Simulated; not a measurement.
# TeAs2: how settings move the results

This session on TeAs2 sets out to see how the k-point mesh shifted by half a step moves the results.

Method: DFT PBEsol, scalar-relativistic, plane waves, PAW.

2 further runs of the same task are left out: 2 for a known fault of the program.

## 1. The starting structure

Symmetry: I4_1/amd, No. 141, tetragonal system. Conventional cell: a = 7.113 Å, b = 7.113 Å, c = 5.881 Å, α = 90.00°, β = 90.00°, γ = 90.00°. Around Te (site symmetry -4m2) lie 4 As at 2.83 Å. As (site symmetry 2/m) is surrounded by 2 Te at 2.83 Å and 4 As at 2.91 Å.

Coordinates:

```
CELL_PARAMETERS angstrom
-3.55645 3.55645 2.94052
3.55645 -3.55645 2.94052
3.55645 3.55645 -2.94052
ATOMIC_POSITIONS crystal
Te 0.75000 0.25000 0.50000
Te 0.00000 0.00000 0.00000
As 0.37500 0.62500 0.25000
As 0.37500 0.12500 0.75000
As 0.37500 0.62500 0.75000
As 0.87500 0.62500 0.25000
```

Source of the structure: the Materials Project (structure only). It is taken as it stands there.

## 2. The base run, which the others are set against

The input, input.yaml:

```yaml
crystal:
  lattice:
    - [-3.556454, 3.556454, 2.940516]
    - [3.556454, -3.556454, 2.940516]
    - [3.556454, 3.556454, -2.940516]
  atoms:
    - { symbol: Te, position: [0.75, 0.25, 0.5] }
    - { symbol: Te, position: [0.0, 0.0, 0.0] }
    - { symbol: As, position: [0.375, 0.625, 0.25] }
    - { symbol: As, position: [0.375, 0.125, 0.75] }
    - { symbol: As, position: [0.375, 0.625, 0.75] }
    - { symbol: As, position: [0.875, 0.625, 0.25] }
basis:
  ecutwfc: 420
kpoints:
  mp_grid: { grid: [8, 8, 8] }
hamiltonian:
  xc: pbesol
scf:
  occupations: { method: gaussian, width: 0.1 }
output:
  forces: true
  stress: true
  eigenvalues: true
  populations: true
```


## 3. K-point mesh shifted by half a step: 2×2×2

Changes to input.yaml since step 2:

```diff
@@ -15,3 +15,3 @@
 kpoints:
-  mp_grid: { grid: [8, 8, 8] }
+  mp_grid: { grid: [2, 2, 2], shift: [0.5, 0.5, 0.5] }
 hamiltonian:
@@ -24,2 +24 @@
   eigenvalues: true
-  populations: true
```

On the command line:

```sh
$ dft run input.yaml --threads 1 --pin off --max-ram 2560MiB --backend cpu --events-out ev --progress --plain --runs-dir out
```

What it wrote, shortened:

```text
Warning: RAYON_NUM_THREADS=1 ignored (pool sized by the plan → 1); use --threads N
[...]
Pseudopotentials: kind: paw
Pseudopotential: Te, paw, valence charge 16, recommended cutoff 420 eV (normal), Te.paw
Pseudopotential: As, paw, valence charge 15, recommended cutoff 420 eV (normal), As.paw
Functional definition: PBEsol
[...]
Crystal: 6 atoms, lattice volume = 148.771 Å³
Basis set: ecut = 420 eV, 2893 PW (Γ), exchange–correlation on 80×80×80 points (8 copies of the dense FFT grid, shifted against one another)
Bands: 56, of which v1, the nominal top of the filled ones, is band 46 counted from 1 (45 counted from 0)
Symmetry: 16 space group operations
Space group: I41/amd (ITA 141), of the structure as read, at distance tolerance 5.3e-5 Å
k-points: 3 of 8
[...]
SCF iter   1: F=—  HF=-33054.913829 eV  |F-HF|=—  |Δ(HF+E_count)|=         —  Δρ=7.50e-3  dr2=2.56e-1  ethr=1.77e-3  ⟨swp⟩=6.3  Hψ=649  notcnv=0
[...]
SCF iter   8: F=-33054.829779 eV  HF=-33054.829779 eV  |F-HF|=1.96e-9  |Δ(HF+E_count)|=   9.11e-8  Δρ=2.26e-6  dr2=6.83e-9  ethr=1.09e-10  ⟨swp⟩=6.7  Hψ=623  notcnv=0
[...]
SCF converged after 8 iterations
Free energy (F): -33054.829779 eV
[...]
E sigma→0 (E₀):  -33054.829762 eV
Entropy (-TS):   -0.000033 eV (-0.006 meV/atom)
Fermi energy:    10.557804 eV
[...]
--- Forces (eV/Å), atoms counted from 1 ---
  atom   1  Te    -0.00000000    -0.00000000    -0.00000000
  atom   2  Te     0.00000000    -0.00000000     0.00000000
  atom   3  As     0.00000000    -0.00000000     0.00000000
  atom   4  As    -0.00000000    -0.00000000    -0.00000000
  atom   5  As    -0.00000000     0.00000000     0.00000000
  atom   6  As    -0.00000000     0.00000000     0.00000000
[...]
--- Stress (GPa, compression-positive) ---
       -3.415096      -0.000000       0.000000
       -0.000000      -3.415096      -0.000000
        0.000000      -0.000000      -4.482320
  P = ⅓ Tr σ = -3.7708 GPa (-37.708 kbar)
--- Band table (eV) ---
[...]
```

Run time: 0.75 s. Hardware: 1 thread of AMD EPYC 9R45 (Zen 5), shared host; peak memory 0.44 GiB.

This run gives -5509.1383 eV/atom at zero smearing, pressure -3.77 GPa and a gap of 0.55 eV on the mesh.

## 4. K-point mesh shifted by half a step set to 4×4×4

Changes to input.yaml since step 3:

```diff
@@ -15,3 +15,3 @@
 kpoints:
-  mp_grid: { grid: [2, 2, 2], shift: [0.5, 0.5, 0.5] }
+  mp_grid: { grid: [4, 4, 4], shift: [0.5, 0.5, 0.5] }
 hamiltonian:
```

On the command line:

```sh
$ dft run input.yaml --threads 1 --pin off --max-ram 2560MiB --backend cpu --events-out ev --progress --plain --runs-dir out
```

What it wrote, shortened:

```text
Warning: RAYON_NUM_THREADS=1 ignored (pool sized by the plan → 1); use --threads N
[...]
[... 4 set-up lines as earlier in the session ...]
[...]
Crystal: 6 atoms, lattice volume = 148.771 Å³
Basis set: ecut = 420 eV, 2893 PW (Γ), exchange–correlation on 80×80×80 points (8 copies of the dense FFT grid, shifted against one another)
Bands: 56, of which v1, the nominal top of the filled ones, is band 46 counted from 1 (45 counted from 0)
[... 2 set-up lines as earlier in the session ...]
k-points: 11 of 64
[...]
SCF iter   1: F=—  HF=-33054.040563 eV  |F-HF|=—  |Δ(HF+E_count)|=         —  Δρ=3.53e-3  dr2=4.07e-2  ethr=1.77e-3  ⟨swp⟩=7.0  Hψ=2388  notcnv=0
[...]
SCF iter   8: F=-33054.025895 eV  HF=-33054.025895 eV  |F-HF|=1.69e-9  |Δ(HF+E_count)|=   5.79e-8  Δρ=1.11e-6  dr2=2.09e-9  ethr=7.28e-11  ⟨swp⟩=4.3  Hψ=2100  notcnv=0
[...]
SCF converged after 8 iterations
Free energy (F): -33054.025895 eV
[...]
E sigma→0 (E₀):  -33054.024734 eV
Entropy (-TS):   -0.002323 eV (-0.387 meV/atom)
Fermi energy:    10.191627 eV
[...]
--- Forces (eV/Å), atoms counted from 1 ---
  atom   1  Te    -0.00000000     0.00000000    -0.00000000
  atom   2  Te     0.00000000     0.00000000     0.00000000
  atom   3  As     0.00000000    -0.00000000     0.00000000
  atom   4  As     0.00000000    -0.00000000    -0.00000000
  atom   5  As     0.00000000     0.00000000     0.00000000
  atom   6  As    -0.00000000     0.00000000     0.00000000
[...]
--- Stress (GPa, compression-positive) ---
       -2.882393      -0.000000      -0.000000
       -0.000000      -2.882393       0.000000
       -0.000000       0.000000      -4.771867
  P = ⅓ Tr σ = -3.5122 GPa (-35.122 kbar)
--- Band table (eV; the first three rows and the last of 11) ---
[...]
```

Wall time 1.9 s (1 thread of AMD EPYC 9R45 (Zen 5), shared host); peak memory 0.49 GiB.

Read-out: -5509.0041 eV/atom at zero smearing, pressure -3.51 GPa and a gap of 0.27 eV on the mesh.

## 5. K-point mesh shifted by half a step set to 6×6×6

Changes to input.yaml since step 4:

```diff
@@ -15,3 +15,3 @@
 kpoints:
-  mp_grid: { grid: [4, 4, 4], shift: [0.5, 0.5, 0.5] }
+  mp_grid: { grid: [6, 6, 6], shift: [0.5, 0.5, 0.5] }
 hamiltonian:
```

On the command line:

```sh
$ dft run input.yaml --threads 1 --pin off --max-ram 2560MiB --backend cpu --events-out ev --progress --plain --runs-dir out
```

What it wrote, shortened:

```text
Warning: RAYON_NUM_THREADS=1 ignored (pool sized by the plan → 1); use --threads N
[...]
[... 4 set-up lines as earlier in the session ...]
[...]
Crystal: 6 atoms, lattice volume = 148.771 Å³
Basis set: ecut = 420 eV, 2893 PW (Γ), exchange–correlation on 80×80×80 points (8 copies of the dense FFT grid, shifted against one another)
Bands: 56, of which v1, the nominal top of the filled ones, is band 46 counted from 1 (45 counted from 0)
[... 2 set-up lines as earlier in the session ...]
k-points: 28 of 216
[...]
SCF iter   1: F=—  HF=-33053.950109 eV  |F-HF|=—  |Δ(HF+E_count)|=         —  Δρ=2.45e-3  dr2=8.96e-3  ethr=1.77e-3  ⟨swp⟩=7.0  Hψ=6062  notcnv=0  defer=2
[...]
SCF iter   8: F=-33053.944146 eV  HF=-33053.944146 eV  |F-HF|=1.18e-9  |Δ(HF+E_count)|=   2.79e-8  Δρ=2.79e-6  dr2=1.88e-8  ethr=1.09e-10  ⟨swp⟩=8.7  Hψ=5811  notcnv=0
[...]
SCF converged after 8 iterations
Free energy (F): -33053.944146 eV
[...]
E sigma→0 (E₀):  -33053.937924 eV
Entropy (-TS):   -0.012443 eV (-2.074 meV/atom)
Fermi energy:    10.026244 eV
[...]
--- Forces (eV/Å), atoms counted from 1 ---
  atom   1  Te     0.00000000    -0.00000000    -0.00000000
  atom   2  Te    -0.00000000     0.00000000     0.00000000
  atom   3  As     0.00000000    -0.00000000    -0.00000000
  atom   4  As    -0.00000000    -0.00000000    -0.00000000
  atom   5  As    -0.00000000     0.00000000     0.00000000
  atom   6  As    -0.00000000     0.00000000     0.00000000
[...]
--- Stress (GPa, compression-positive) ---
       -3.003579      -0.000000      -0.000000
       -0.000000      -3.003579       0.000000
       -0.000000       0.000000      -5.020901
  P = ⅓ Tr σ = -3.6760 GPa (-36.760 kbar)
--- Band table (eV; the first three rows and the last of 28) ---
[...]
```

Run time: 3.9 s. Hardware: 1 thread of AMD EPYC 9R45 (Zen 5), shared host; peak memory 0.56 GiB.

This run gives -5508.9897 eV/atom at zero smearing, pressure -3.68 GPa and no gap on the mesh.

## 6. What the k-point mesh shifted by half a step changes

ΔE: energy per atom at zero smearing, less that of the base run (8×8×8 mesh through Γ, Gaussian smearing of 0.1 eV). Pressure is positive in compression.

```
shifted mesh  ΔE (meV/atom)  pressure (GPa)  gap on the mesh (eV)  irreducible points  SCF cycles  CPU time
       2×2×2           -148           -3.77                 0.545                   3           8    0.75 s
       4×4×4          -14.0           -3.51                 0.273                  11           8     1.9 s
       6×6×6           0.47           -3.68                  none                  28           8     3.9 s
```

The times were taken beside other jobs on the same host; read them as orders of magnitude.

## 7. Outcome

| quantity | value |
| --- | --- |
| largest energy shift, k-point mesh shifted by half a step | -148 meV/atom at 2×2×2 |

In words: The densest shifted mesh lands 0.47 meV/atom from the base run. Spin-orbit coupling is left out, which matters for the bands of Te.
